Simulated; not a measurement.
**SiBr− (quintet): correlated methods under varied settings**

Aim: run SiBr− (quintet) at one geometry under a spread of methods and options, and see what each costs and gives.

Method: the settings change from run to run; program: unnamed code, Gaussian basis.

22 further runs of the same task are left out: 2 for a known fault of the program, 8 that didn't finish, 12 set aside as unsound or not needed.

**1. The geometry**

The geometry is a PBE0/def2-TZVPD stationary point (not a proven minimum) of the parent state, kept for this charge and spin. No spin-orbit coupling is included. The filled d shell of Br may be among the frozen orbitals whatever the setting's name suggests; the logs give the count.

2 atoms, charge -1, spin multiplicity 5.

Atoms are counted from 1 here; the program's logs count them from 0.

Bond lengths: Si1–Br2 2.426 Å.

Coordinates:

```xyz
2
charge -1, multiplicity 5
Si    0.0000    0.0000    0.0000
Br    0.0000    0.0000    2.4261
```

**2. HF/6-31G***

The input, in.yaml:

```yaml
crystal:
  periodic: [false, false, false]
  atoms:
    - {symbol: Si, position_ang: [0.000000, 0.000000, 0.000000]}
    - {symbol: Br, position_ang: [0.000000, 0.000000, 2.426100]}
basis:
  gaussian: {orbitals: "6-31G*"}
total_charge: -1
magnetization: {spin_polarized: true, initial_magnetization: 4}
hamiltonian: {xc: hf}
accuracy: high
output: {orbitals: {seedname: orbitals}}
```

Launch:

```bash
$ dft run in.yaml --threads 1 --pin off --events-out ev --progress --plain --max-ram 2393MiB
```

The program printed:

```text
Functional definition: HF
  name "HF"
  cite "Fock, Z. Phys. 61, 126 (1930) doi:10.1007/BF01340294"
  parent pbe
  exchange = exact_x
  correlation = 0
857 factors; integrals over basis functions are off by at most 4.3e-9 eV
mean field evaluation 1: about -77842.9731 eV, gradient 2.1e1 eV
mean field evaluation 2: about -77843.0837 eV, gradient 2.1e1 eV
mean field evaluation 4: about -77847.0331 eV, gradient 2.6e0 eV
mean field evaluation 8: about -77847.1327 eV, gradient 1.0e-1 eV
mean field evaluation 16: about -77847.1330 eV, gradient 6.3e-3 eV
mean field evaluation 32: about -77847.2388 eV, gradient 1.1e0 eV
mean field evaluation 64: about -77847.0339 eV, gradient 2.6e0 eV
mean field -77849.31042157 eV, -2860.9093898348 hartree, gradient 7.2e-8 eV, S^2 6.008688; 2 other end points of the search recorded, 0 dependent functions left out
reference -77849.31042157 eV, -2860.9093898348 hartree; 27, 23 occupied and 27, 31 virtual orbitals, 857 factors
Total energy: -77849.31042157 eV, -2860.9093898348 hartree
```

Run time: 2.1 s. Hardware: 1 thread of Arm Neoverse V1, shared host.

From the report: ⟨S²⟩ of the determinant 6.009 (pure quintet: 6.00).

**3. CASSCF(6,5)/def2-mTZVP**

The input, in.yaml:

```yaml
crystal:
  periodic: [false, false, false]
  atoms:
    - {symbol: Si, position_ang: [0.000000, 0.000000, 0.000000]}
    - {symbol: Br, position_ang: [0.000000, 0.000000, 2.426100]}
basis:
  gaussian: {orbitals: def2-mTZVP}
total_charge: -1
magnetization: {spin_polarized: false, initial_magnetization: 4}
correlation: {active_space: {window: {electrons: 6, orbitals: 5}}}
output: {forces: true}
```

Launched as before.

The program printed (excerpt; [...] marks lines left out):

```text
Functional definition: HF
  name "HF"
  cite "Fock, Z. Phys. 61, 126 (1930) doi:10.1007/BF01340294"
  parent pbe
[...]
500 factors; integrals over basis functions are off by at most 9.4e-4 eV
[...]
mean field -77857.98912290 eV, -2861.2283262262 hartree, gradient 8.9e-6 eV, S^2 6.000000; 4 other end points of the search recorded, 0 dependent functions left out
reference -77857.98912290 eV, -2861.2283262262 hartree; 27, 23 occupied and 31, 35 virtual orbitals, 500 factors
state -77857.98912290 eV, -2861.2283262262 hartree
[...]
Total energy: -77857.98912290 eV, -2861.2283262262 hartree
Atom 0 at     0.000000     0.000000     0.000000 Å, force    -0.000000    -0.000000    -2.660046 eV/Å
Atom 1 at     0.000000     0.000000     2.426100 Å, force     0.000000     0.000000     2.660046 eV/Å
Dipole moment:     0.000000    -0.000000     0.579245 e Å
```

It took 2.1 s on 1 thread of Arm Neoverse V1, shared host.

From the report: 5 determinants; active occupations 2.00, 1.00, 1.00, 1.00, 1.00. With so small a space the active step adds no correlation: the energy is the mean field's.

**4. HF/aug-cc-pVDZ**

The input, in.yaml:

```yaml
crystal:
  periodic: [false, false, false]
  atoms:
    - {symbol: Si, position_ang: [0.000000, 0.000000, 0.000000]}
    - {symbol: Br, position_ang: [0.000000, 0.000000, 2.426100]}
basis:
  gaussian: {orbitals: aug-cc-pVDZ}
total_charge: -1
magnetization: {spin_polarized: false, initial_magnetization: 4}
hamiltonian: {xc: hf, pseudopotentials: {relativity: none}}
accuracy: high
output: {orbitals: {seedname: orbitals}}
```

Launched as before.

The program printed (excerpt; [...] marks lines left out):

```text
Functional definition: HF
  name "HF"
  cite "Fock, Z. Phys. 61, 126 (1930) doi:10.1007/BF01340294"
  parent pbe
[...]
1116 factors; integrals over basis functions are off by at most 4.3e-9 eV
[...]
mean field -77857.71063939 eV, -2861.2180921459 hartree, gradient 4.9e-8 eV, S^2 6.000000; 1 other end points of the search recorded, 0 dependent functions left out
reference -77857.71063939 eV, -2861.2180921459 hartree; 27, 23 occupied and 36, 40 virtual orbitals, 1116 factors
Total energy: -77857.71063939 eV, -2861.2180921459 hartree
```

Run time: 4.3 s. Hardware: 1 thread of Arm Neoverse V1, shared host.

**5. HF/6-31G***

The input, in.yaml:

```yaml
crystal:
  periodic: [false, false, false]
  atoms:
    - {symbol: Si, position_ang: [0.000000, 0.000000, 0.000000]}
    - {symbol: Br, position_ang: [0.000000, 0.000000, 2.426100]}
basis:
  gaussian: {orbitals: "6-31G*"}
total_charge: -1
magnetization: {spin_polarized: true, initial_magnetization: 4}
hamiltonian: {xc: hf}
output: {forces: true, orbitals: {seedname: orbitals}}
```

The command is unchanged.

The program printed (excerpt; [...] marks lines left out):

```text
Functional definition: HF
  name "HF"
  cite "Fock, Z. Phys. 61, 126 (1930) doi:10.1007/BF01340294"
  parent pbe
[...]
496 factors; integrals over basis functions are off by at most 8.8e-4 eV
[...]
mean field -77849.31028874 eV, -2860.9093849536 hartree, gradient 4.2e-5 eV, S^2 6.008688; 3 other end points of the search recorded, 0 dependent functions left out
[...]
reference -77849.31028874 eV, -2860.9093849536 hartree; 27, 23 occupied and 27, 31 virtual orbitals, 496 factors
Total energy: -77849.31028874 eV, -2860.9093849536 hartree
Atom 0 at     0.000000     0.000000     0.000000 Å, force    -0.000000    -0.000000    -2.492903 eV/Å
Atom 1 at     0.000000     0.000000     2.426100 Å, force     0.000000     0.000000     2.492903 eV/Å
Dipole moment:    -0.000000    -0.000000     0.708513 e Å
```

Wall time 1.7 s (1 thread of Arm Neoverse V1, shared host).

From the report: ⟨S²⟩ of the determinant 6.009 (pure quintet: 6.00).

**6. CISD/6-31G**

The input, in.yaml:

```yaml
crystal:
  periodic: [false, false, false]
  atoms:
    - {symbol: Si, position_ang: [0.000000, 0.000000, 0.000000]}
    - {symbol: Br, position_ang: [0.000000, 0.000000, 2.426100]}
basis:
  gaussian: {orbitals: 6-31G}
total_charge: -1
magnetization: {spin_polarized: false, initial_magnetization: 4}
correlation: {active_space: {ras: {orbitals: [4, 4, 15], electrons: 12, max_holes: 2, max_particles: 2}, fixed_orbitals: true}}
scf: {lower_state_search: off}
```

Launched as before.

The program printed:

```text
Functional definition: HF
  name "HF"
  cite "Fock, Z. Phys. 61, 126 (1930) doi:10.1007/BF01340294"
  parent pbe
  exchange = exact_x
  correlation = 0
these checks for a lower state are left out or cut short: stability, starts, cluster_reference, orbital_swaps, neighbouring_geometries, increment
404 factors; integrals over basis functions are off by at most 6.2e-4 eV
mean field evaluation 1: about -77844.9457 eV, gradient 1.8e1 eV
mean field evaluation 2: about -77844.9562 eV, gradient 1.8e1 eV
mean field evaluation 4: about -77847.3958 eV, gradient 2.4e0 eV
mean field evaluation 8: about -77847.5213 eV, gradient 2.0e-1 eV
mean field -77847.52230761 eV, -2860.8436778589 hartree, gradient 5.6e-6 eV, S^2 6.000000; 0 other end points of the search recorded, 0 dependent functions left out
reference -77847.52230761 eV, -2860.8436778589 hartree; 27, 23 occupied and 15, 19 virtual orbitals, 404 factors
state -77849.21485028 eV, -2860.9058776547 hartree
Total energy: -77849.21485028 eV, -2860.9058776547 hartree
Checks for a lower state left out: stability, starts, cluster_reference, orbital_swaps, neighbouring_geometries, increment
```

It took 3.5 s on 1 thread of Arm Neoverse V1, shared host.

From the report: 24,628 determinants.

**7. CCSD(T)/cc-pVDZ**

The input, in.yaml:

```yaml
crystal:
  periodic: [false, false, false]
  atoms:
    - {symbol: Si, position_ang: [0.000000, 0.000000, 0.000000]}
    - {symbol: Br, position_ang: [0.000000, 0.000000, 2.426100]}
basis:
  gaussian: {orbitals: cc-pVDZ, fitting: {mean_field: def2-universal-jkfit}, point_charges: [{charge: -1.00, position_ang: [4.967, 0.576, 0.544]}]}
total_charge: -1
magnetization: {spin_polarized: true, initial_magnetization: 4}
hamiltonian: {xc: {name: B3LYP}}
correlation: {method: ccsd_t, electrons: outside_noble_gas}
output: {forces: true}
```

Same command.

The program printed (excerpt; [...] marks lines left out):

```text
Functional definition: B3LYP
  name "B3LYP"
  cite "Stephens, Devlin, Chabalowski & Frisch, J. Phys. Chem. 98, 11623 (1994) doi:10.1021/j100096a001"
  cite "Becke, Phys. Rev. A 38, 3098 (1988) doi:10.1103/PhysRevA.38.3098"
  cite "Lee, Yang & Parr, Phys. Rev. B 37, 785 (1988) doi:10.1103/PhysRevB.37.785"
  cite "Vosko, Wilk & Nusair, Can. J. Phys. 58, 1200 (1980) doi:10.1139/p80-159"
[...]
394 factors; integrals over basis functions are off by at most 1.8e-2 eV
[...]
mean field -77917.11167605 eV, -2863.4010399796 hartree, gradient 1.9e-6 eV, S^2 6.001632; 4 other end points of the search recorded, 0 dependent functions left out
19 core orbitals not correlated: weight in the atoms' cores, before any rotation towards them, 1.000 or more for the frozen orbitals, at most 0.000 for the correlated occupied ones
reference -77853.94952785 eV, -2861.0798738460 hartree; 8, 4 occupied and 18, 22 virtual orbitals, 394 factors
second order -4.54993265 eV of doubles, -0.18565859 eV of singles
cycle   1  -5.04785614 eV  change   -3.1e-1 eV  update   4.6e-2
[...]
cycle  14  -5.15149675 eV  change   -7.6e-8 eV  update   3.4e-7
perturbative correction -0.10421085 eV, -0.0038296782 hartree
[...]
Total energy: -77859.20523545 eV, -2861.2730175380 hartree
Atom 0 at     0.000000     0.000000     0.000000 Å, force    -0.330533    -0.038330    -3.172778 eV/Å
Atom 1 at     0.000000     0.000000     2.426100 Å, force    -0.145928    -0.016923     3.191872 eV/Å
Dipole moment:     0.145114     0.016828     0.906887 e Å
```

Run time: 4.6 s. Hardware: 1 thread of Arm Neoverse V1, shared host.

From the report: ⟨S²⟩ of the determinant 6.002 (pure quintet: 6.00); correlation -5.2557 eV; T1 0.019; largest double amplitude 0.05. The orbitals are Kohn-Sham ones, so correlation energy and T1 don't compare with those on Hartree-Fock orbitals.

**8. HF/def2-SVPD**

The input, in.yaml:

```yaml
crystal:
  periodic: [false, false, false]
  atoms:
    - {symbol: Si, position_ang: [0.000000, 0.000000, 0.000000]}
    - {symbol: Br, position_ang: [0.000000, 0.000000, 2.426100]}
basis:
  gaussian: {orbitals: def2-SVPD}
total_charge: -1
magnetization: {spin_polarized: false, initial_magnetization: 4}
hamiltonian: {xc: hf}
scf: {lower_state_search: full}
output: {orbitals: {seedname: orbitals}}
```

Same command.

The program printed (excerpt; [...] marks lines left out):

```text
Functional definition: HF
  name "HF"
  cite "Fock, Z. Phys. 61, 126 (1930) doi:10.1007/BF01340294"
  parent pbe
[...]
623 factors; integrals over basis functions are off by at most 8.7e-4 eV
[...]
mean field -77847.23152177 eV, -2860.8329916764 hartree, gradient 4.5e-5 eV, S^2 6.000000; 6 other end points of the search recorded, 0 dependent functions left out
reference -77847.23152177 eV, -2860.8329916764 hartree; 27, 23 occupied and 38, 42 virtual orbitals, 623 factors
Total energy: -77847.23152177 eV, -2860.8329916764 hartree
```

Run time: 4.4 s. Hardware: 1 thread of Arm Neoverse V1, shared host.

**9. HF/cc-pVDZ**

Edit in.yaml of step 8 so:

```diff
@@ -6,3 +6,3 @@
 basis:
-  gaussian: {orbitals: def2-SVPD}
+  gaussian: {orbitals: cc-pVDZ}
 total_charge: -1
@@ -10,3 +10,2 @@
 hamiltonian: {xc: hf}
-scf: {lower_state_search: full}
 output: {orbitals: {seedname: orbitals}}
```

The command is unchanged.

The program printed:

```text
Functional definition: HF
  name "HF"
  cite "Fock, Z. Phys. 61, 126 (1930) doi:10.1007/BF01340294"
  parent pbe
  exchange = exact_x
  correlation = 0
502 factors; integrals over basis functions are off by at most 1.2e-3 eV
mean field evaluation 1: about -77854.7459 eV, gradient 1.6e1 eV
mean field evaluation 2: about -77854.7575 eV, gradient 1.6e1 eV
mean field evaluation 4: about -77856.8831 eV, gradient 2.2e0 eV
mean field evaluation 8: about -77857.0663 eV, gradient 8.5e-2 eV
mean field evaluation 16: about -77854.9219 eV, gradient 7.9e-1 eV
mean field evaluation 32: about -77855.5483 eV, gradient 1.2e1 eV
mean field -77857.06725201 eV, -2861.1944480957 hartree, gradient 1.7e-5 eV, S^2 6.000000; 1 other end points of the search recorded, 0 dependent functions left out
reference -77857.06725201 eV, -2861.1944480957 hartree; 27, 23 occupied and 18, 22 virtual orbitals, 502 factors
Total energy: -77857.06725201 eV, -2861.1944480957 hartree
```

Run time: 0.78 s. Hardware: 1 thread of Arm Neoverse V1, shared host.

**10. NEVPT2(12,9)/6-31G***

The input, in.yaml:

```yaml
crystal:
  periodic: [false, false, false]
  atoms:
    - {symbol: Si, position_ang: [0.000000, 0.000000, 0.000000]}
    - {symbol: Br, position_ang: [0.000000, 0.000000, 2.426100]}
basis:
  gaussian: {orbitals: "6-31G*", point_charges: [{charge: -0.50, position_ang: [2.809, -0.588, -0.602]}]}
total_charge: -1
magnetization: {spin_polarized: false, initial_magnetization: 4}
correlation: {method: sc_nevpt2, electrons: outside_noble_gas, active_space: {window: {electrons: 12, orbitals: 9}}}
output: {forces: true}
```

The command is unchanged.

The program printed (excerpt; [...] marks lines left out):

```text
Functional definition: HF
  name "HF"
  cite "Fock, Z. Phys. 61, 126 (1930) doi:10.1007/BF01340294"
  parent pbe
[...]
496 factors; integrals over basis functions are off by at most 8.8e-4 eV
[...]
mean field -77847.27770897 eV, -2860.8346890248 hartree, gradient 5.8e-6 eV, S^2 6.000000; 3 other end points of the search recorded, 0 dependent functions left out
reference -77847.27770897 eV, -2860.8346890248 hartree; 27, 23 occupied and 27, 31 virtual orbitals, 496 factors
state -77847.59304846 eV, -2860.8462775370 hartree
state -77847.59304846 eV, -2860.8462775370 hartree; corrected -77851.04445865 eV, -2860.9731145223 hartree
[...]
Total energy: -77851.04445865 eV, -2860.9731145223 hartree
Atom 0 at     0.000000     0.000000     0.000000 Å, force    -0.337646     0.070678    -2.350720 eV/Å
Atom 1 at     0.000000     0.000000     2.426100 Å, force    -0.049358     0.010332     2.476289 eV/Å
Dipole moment:     0.148576    -0.031101     0.657429 e Å
```

Wall time 6.5 s (1 thread of Arm Neoverse V1, shared host).

From the report: 1,134 determinants; active occupations 2.00, 2.00, 2.00, 1.99, 1.00, 1.00, 1.00, 1.00, 0.01.

**11. The runs in one table**

```tsv
level	correlated	functions	energy (eV)	time
HF/6-31G*		54	-77849.3104	2.1 s
CASSCF(6,5)/def2-mTZVP		58	-77857.9891	2.1 s
HF/aug-cc-pVDZ		63	-77857.7106	4.3 s
HF/6-31G*		54	-77849.3103	1.7 s
CISD/6-31G	outside noble gas	42	-77849.2149	3.5 s
CCSD(T)/cc-pVDZ (beside a point charge, on B3LYP orbitals)	outside noble gas	45	-77859.2052	4.6 s
HF/def2-SVPD		65	-77847.2315	4.4 s
HF/cc-pVDZ		45	-77857.0673	0.78 s
NEVPT2(12,9)/6-31G* (beside a point charge)	outside noble gas	54	-77851.0445	6.5 s
```

**12. Outcome**

| quantity | value |
| --- | --- |
| runs | 9 |
| quickest | HF/cc-pVDZ, 0.78 s |
| slowest | NEVPT2(12,9)/6-31G* (beside a point charge), 6.5 s |

**Reading.** Total energies in different bases, with other cores or another treatment of relativity can't be set against each other. NEVPT2(12,9)/6-31G* (beside a point charge) took 8 times as long as HF/cc-pVDZ; the jobs differ in more than the method.
